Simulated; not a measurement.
# GaLi− (doublet): wave-function methods side by side at distance Ga1–Li2 = 7.617 Å, aug-cc-pVDZ

How much of the correlation energy of GaLi− (doublet) does each wave-function method recover here?

Program: an electronic-structure code, Gaussian basis. Level of theory: aug-cc-pVDZ, core rule «outside noble gas», up to 15 orbitals frozen. These are calculated values, not measurements.

To be run: UHF; CCSD(T) on ROHF; CCSD(T) on UHF.

30 further runs of the same task are left out: 12 for a known fault of the program, 14 that didn't finish, 4 set aside as unsound or not needed.

## Step 1: What is computed

The geometry derives from a PBE0/def2-TZVPD stationary point (not a proven minimum). One bond is set to the value named and the two fragments are kept rigid. No spin-orbit coupling is included. The filled d shell of Ga may be among the frozen orbitals whatever the setting's name suggests; the logs give the count.

2 atoms, charge -1, spin multiplicity 2.

Atoms are counted from 1 here; the program's logs count them from 0.

No contacts short enough for the rule that draws bonds.

Coordinates:

```xyz
2
charge -1, multiplicity 2
Ga    0.0000    0.0000    0.0000
Li    0.0000    0.0000    7.6170
```

In the tables R marks a restricted open-shell determinant and U an unrestricted one; energies count from the table's Hartree-Fock row.

## Step 2: UHF

Input file in.yaml:

```yaml
crystal:
  periodic: [false, false, false]
  atoms:
    - {symbol: Ga, position_ang: [0.000000, 0.000000, 0.000000]}
    - {symbol: Li, position_ang: [0.000000, 0.000000, 7.617000]}
basis:
  gaussian: {orbitals: aug-cc-pVDZ}
total_charge: -1
magnetization: {spin_polarized: true, initial_magnetization: 1}
hamiltonian: {xc: hf}
output: {orbitals: {seedname: orbitals}}
```

Launch:

```bash
$ dft run in.yaml --threads 1 --pin off --events-out ev --progress --plain --max-ram 2393MiB
```

What it wrote:

```text
Functional definition: HF
  name "HF"
  cite "Fock, Z. Phys. 61, 126 (1930) doi:10.1007/BF01340294"
  parent pbe
  exchange = exact_x
  correlation = 0
608 factors; integrals over basis functions are off by at most 1.8e-4 eV
mean field evaluation 1: about -52529.2057 eV, gradient 6.7e0 eV
mean field evaluation 2: about -52529.3070 eV, gradient 6.6e0 eV
mean field evaluation 4: about -52525.3256 eV, gradient 1.1e1 eV
mean field evaluation 8: about -52534.7978 eV, gradient 4.9e-1 eV
mean field evaluation 16: about -52534.8971 eV, gradient 3.3e-2 eV
mean field evaluation 32: about -52535.0138 eV, gradient 5.6e-5 eV
mean field evaluation 64: about -52534.9017 eV, gradient 2.2e-1 eV
mean field evaluation 96: about -52534.9124 eV, gradient 2.4e-2 eV
mean field evaluation 128: about -52534.9678 eV, gradient 9.0e-1 eV
mean field evaluation 160: about -52531.9987 eV, gradient 6.1e0 eV
mean field evaluation 192: about -52534.9959 eV, gradient 1.1e-2 eV
mean field evaluation 224: about -52535.0112 eV, gradient 3.0e-2 eV
mean field evaluation 256: about -52534.9798 eV, gradient 1.8e-1 eV
mean field evaluation 288: about -52534.8245 eV, gradient 3.4e-1 eV
mean field evaluation 320: about -52535.0227 eV, gradient 6.8e-2 eV
mean field evaluation 352: about -52534.9704 eV, gradient 2.9e-1 eV
mean field evaluation 384: about -52534.9513 eV, gradient 1.7e-1 eV
mean field evaluation 416: about -52534.7745 eV, gradient 5.8e-1 eV
mean field evaluation 448: about -52534.6492 eV, gradient 1.7e-1 eV
mean field evaluation 480: about -52530.8965 eV, gradient 3.3e0 eV
mean field evaluation 512: about -52534.0182 eV, gradient 1.2e0 eV
mean field evaluation 544: about -52531.9425 eV, gradient 6.7e0 eV
mean field evaluation 576: about -52534.3098 eV, gradient 3.6e0 eV
mean field evaluation 608: about -52534.6233 eV, gradient 1.9e-1 eV
mean field evaluation 640: about -52522.5320 eV, gradient 1.6e1 eV
mean field evaluation 672: about -52522.8737 eV, gradient 1.3e1 eV
mean field evaluation 704: about -52526.9900 eV, gradient 7.1e0 eV
mean field -52535.02478637 eV, -1930.6265513802 hartree, gradient 2.9e-6 eV, S^2 1.740278; 9 other end points of the search recorded, 0 dependent functions left out
reference -52535.02478637 eV, -1930.6265513802 hartree; 18, 17 occupied and 41, 42 virtual orbitals, 608 factors
Total energy: -52535.02478637 eV, -1930.6265513802 hartree
```

Wall time 10 s (1 thread of Arm Neoverse V2, shared host).

From the report: ⟨S²⟩ of the determinant 1.740 (pure doublet: 0.75). The determinant is far from a pure spin state, so its energy mixes those of several spin states (harmless only where they are near-degenerate, as at dissociation).

## Step 3: CCSD(T) on ROHF

Input file in.yaml:

```yaml
crystal:
  periodic: [false, false, false]
  atoms:
    - {symbol: Ga, position_ang: [0.000000, 0.000000, 0.000000]}
    - {symbol: Li, position_ang: [0.000000, 0.000000, 7.617000]}
basis:
  gaussian: {orbitals: aug-cc-pVDZ}
total_charge: -1
magnetization: {spin_polarized: false, initial_magnetization: 1}
correlation: {method: ccsd_t, electrons: outside_noble_gas}
output: {forces: true}
```

Launched as before.

What it wrote:

```text
Functional definition: HF
  name "HF"
  cite "Fock, Z. Phys. 61, 126 (1930) doi:10.1007/BF01340294"
  parent pbe
  exchange = exact_x
  correlation = 0
608 factors; integrals over basis functions are off by at most 1.8e-4 eV
mean field evaluation 1: about -52529.2666 eV, gradient 9.0e0 eV
mean field evaluation 2: about -52529.3678 eV, gradient 9.0e0 eV
mean field evaluation 4: about -52533.0514 eV, gradient 6.7e0 eV
mean field evaluation 8: about -52534.4237 eV, gradient 2.9e0 eV
mean field evaluation 16: about -52534.8118 eV, gradient 3.5e-1 eV
mean field evaluation 32: about -52534.1290 eV, gradient 2.9e0 eV
mean field evaluation 64: about -52531.5537 eV, gradient 7.4e0 eV
mean field evaluation 96: about -52534.0624 eV, gradient 5.9e-1 eV
mean field evaluation 128: about -52534.7813 eV, gradient 2.5e-1 eV
mean field evaluation 160: about -52534.7726 eV, gradient 1.0e0 eV
mean field evaluation 192: about -52534.7470 eV, gradient 6.5e-2 eV
mean field evaluation 224: about -52529.2890 eV, gradient 8.8e0 eV
mean field evaluation 256: about -52534.6995 eV, gradient 1.1e0 eV
mean field evaluation 288: about -52531.6963 eV, gradient 6.4e0 eV
mean field evaluation 320: about -52532.3570 eV, gradient 1.9e0 eV
mean field evaluation 352: about -52534.0866 eV, gradient 1.7e-4 eV
mean field evaluation 384: about -52534.0593 eV, gradient 5.6e-1 eV
mean field evaluation 416: about -52532.3962 eV, gradient 9.2e-1 eV
mean field evaluation 448: about -52532.4044 eV, gradient 4.9e-3 eV
mean field evaluation 480: about -52532.4050 eV, gradient 1.6e-2 eV
mean field evaluation 512: about -52534.0866 eV, gradient 4.5e-3 eV
mean field evaluation 544: about -52532.4331 eV, gradient 1.2e0 eV
mean field evaluation 576: about -52530.8927 eV, gradient 3.1e0 eV
mean field evaluation 608: about -52530.8660 eV, gradient 3.6e-1 eV
mean field evaluation 640: about -52532.0650 eV, gradient 8.5e0 eV
mean field evaluation 672: about -52534.7257 eV, gradient 6.0e-1 eV
mean field evaluation 704: about -52534.0718 eV, gradient 5.3e-1 eV
mean field evaluation 736: about -52534.0866 eV, gradient 2.5e-3 eV
mean field evaluation 768: about -52531.4006 eV, gradient 2.1e0 eV
mean field evaluation 800: about -52530.5605 eV, gradient 4.8e0 eV
mean field evaluation 832: about -52532.1285 eV, gradient 2.6e0 eV
mean field evaluation 864: about -52530.6227 eV, gradient 4.6e0 eV
mean field evaluation 896: about -52530.8421 eV, gradient 1.1e-3 eV
mean field evaluation 928: about -52531.0551 eV, gradient 9.4e-1 eV
mean field evaluation 960: about -52530.0152 eV, gradient 3.3e0 eV
mean field evaluation 992: about -52532.2939 eV, gradient 9.1e0 eV
mean field evaluation 1024: about -52534.8152 eV, gradient 1.5e-2 eV
mean field evaluation 1056: about -52534.0858 eV, gradient 9.7e-2 eV
mean field evaluation 1088: about -52534.0866 eV, gradient 2.9e-3 eV
mean field evaluation 1120: about -52529.7690 eV, gradient 2.2e0 eV
mean field evaluation 1152: about -52531.6211 eV, gradient 4.3e0 eV
mean field evaluation 1184: about -52532.2344 eV, gradient 5.7e-1 eV
mean field evaluation 1216: about -52530.7734 eV, gradient 1.1e0 eV
mean field evaluation 1248: about -52534.1488 eV, gradient 2.3e-6 eV
mean field -52534.81524348 eV, -1930.6188508211 hartree, gradient 3.6e-6 eV, S^2 0.750000; 17 other end points of the search recorded, 0 dependent functions left out
mean field evaluation 1280: about -52535.0088 eV, gradient 1.0e-1 eV
mean field evaluation 1312: about -52535.0133 eV, gradient 5.5e-2 eV
mean field evaluation 1344: about -52534.9016 eV, gradient 2.2e-1 eV
mean field evaluation 1376: about -52534.8990 eV, gradient 7.4e-2 eV
mean field evaluation 1408: about -52534.9329 eV, gradient 2.5e-1 eV
mean field evaluation 1440: about -52534.9939 eV, gradient 2.3e-1 eV
mean field evaluation 1472: about -52535.0223 eV, gradient 4.1e-2 eV
mean field evaluation 1504: about -52535.0229 eV, gradient 1.4e-1 eV
mean field evaluation 1536: about -52534.9864 eV, gradient 3.5e-1 eV
mean field evaluation 1568: about -52534.9966 eV, gradient 2.5e-1 eV
mean field evaluation 1600: about -52532.0005 eV, gradient 7.3e0 eV
mean field evaluation 1632: about -52534.1051 eV, gradient 3.0e0 eV
mean field evaluation 1664: about -52535.0244 eV, gradient 5.3e-2 eV
mean field evaluation 1696: about -52534.8152 eV, gradient 1.9e-2 eV
mean field evaluation 1728: about -52534.8152 eV, gradient 5.2e-3 eV
mean field evaluation 1760: about -52534.8152 eV, gradient 6.9e-4 eV
determinant -52534.81524348 eV, -1930.6188508211 hartree, with singles and doubles -52536.84990978 eV, -1930.6936234285 hartree
determinant -52534.74714842 eV, -1930.6163483737 hartree, with singles and doubles -52536.78089257 eV, -1930.6910870928 hartree
determinant -52534.14879472 eV, -1930.5943592810 hartree, with singles and doubles -52536.12564913 eV, -1930.6670073405 hartree
determinant -52534.08661306 eV, -1930.5920741472 hartree, with singles and doubles -52536.00940159 eV, -1930.6627353224 hartree
determinant -52532.57173339 eV, -1930.5364033462 hartree, with singles and doubles -52535.51330632 eV, -1930.6445041574 hartree
determinant -52532.51391713 eV, -1930.5342786378 hartree, with singles and doubles -52535.67274979 eV, -1930.6503635967 hartree
determinant -52532.44958624 eV, -1930.5319145209 hartree, with singles and doubles -52536.06414243 eV, -1930.6647470109 hartree
determinant -52532.36533530 eV, -1930.5288183562 hartree, with singles and doubles -52534.24601145 eV, -1930.5979319299 hartree
determinant -52534.81524348 eV, -1930.6188508211 hartree, with singles and doubles -52536.83517423 eV, -1930.6930819070 hartree
determinant -52534.74714842 eV, -1930.6163483737 hartree, with singles and doubles -52536.76761811 eV, -1930.6905992655 hartree
determinant -52534.14879472 eV, -1930.5943592810 hartree, with singles and doubles -52536.12457431 eV, -1930.6669678418 hartree
determinant -52534.08661306 eV, -1930.5920741472 hartree, with singles and doubles -52536.00875543 eV, -1930.6627115763 hartree
determinant -52532.57173339 eV, -1930.5364033462 hartree, with singles and doubles -52535.53105313 eV, -1930.6451563407 hartree
determinant -52532.51391713 eV, -1930.5342786378 hartree, with singles and doubles -52535.65548319 eV, -1930.6497290609 hartree
determinant -52534.81524348 eV, -1930.6188508211 hartree, with singles and doubles -52536.83404605 eV, -1930.6930404472 hartree
determinant -52534.74714842 eV, -1930.6163483737 hartree, with singles and doubles -52536.76563356 eV, -1930.6905263344 hartree
unrestricted determinant -52535.02478637 eV, -1930.6265513802 hartree, S^2 1.7403
15 core orbitals not correlated: weight in the atoms' cores, before any rotation towards them, 1.000 or more for the frozen orbitals, at most 0.000 for the correlated occupied ones
reference -52534.81524348 eV, -1930.6188508211 hartree; 3, 2 occupied and 41, 42 virtual orbitals, 608 factors
second order -1.28474399 eV of doubles, -0.04643330 eV of singles
cycle   1  -2.01880375 eV  change   -1.2e-6 eV  update   3.7e-6
cycle   2  -2.01880414 eV  change   -3.8e-7 eV  update   3.1e-6
cycle   3  -2.01880493 eV  change   -8.0e-7 eV  update   2.6e-6
cycle   4  -2.01880491 eV  change    2.0e-8 eV  update   1.5e-6
cycle   5  -2.01880430 eV  change    6.1e-7 eV  update   9.9e-7
cycle   6  -2.01880434 eV  change   -4.0e-8 eV  update   6.1e-7
cycle   7  -2.01880467 eV  change   -3.3e-7 eV  update   4.0e-7
cycle   8  -2.01880472 eV  change   -4.7e-8 eV  update   2.1e-7
cycle   9  -2.01880471 eV  change    1.2e-8 eV  update   1.5e-7
cycle  10  -2.01880461 eV  change    9.5e-8 eV  update   1.2e-7
cycle  11  -2.01880462 eV  change   -6.2e-9 eV  update   9.9e-8
cycle  12  -2.01880457 eV  change    4.9e-8 eV  update   7.4e-8
cycle  13  -2.01880457 eV  change    3.2e-9 eV  update   5.8e-8
cycle  14  -2.01880458 eV  change   -1.3e-8 eV  update   5.0e-8
cycle  15  -2.01880459 eV  change   -4.6e-9 eV  update   4.7e-8
cycle  16  -2.01880457 eV  change    1.0e-8 eV  update   3.2e-8
perturbative correction -0.02585787 eV, -0.0009502592 hartree
the calculation of the forces begins
Total energy: -52536.85990593 eV, -1930.6939907801 hartree
Atom 0 at     0.000000     0.000000     0.000000 Å, force     0.000000     0.000000     0.036234 eV/Å
Atom 1 at     0.000000     0.000000     7.617000 Å, force     0.000000     0.000000    -0.036234 eV/Å
Dipole moment:     0.000000     0.000000    -6.344927 e Å
```

Wall time 33 s (1 thread of Arm Neoverse V2, shared host).

From the report: correlation -2.0447 eV; T1 0.040; largest double amplitude 0.15.

(Part 1 of 2 ends here.)
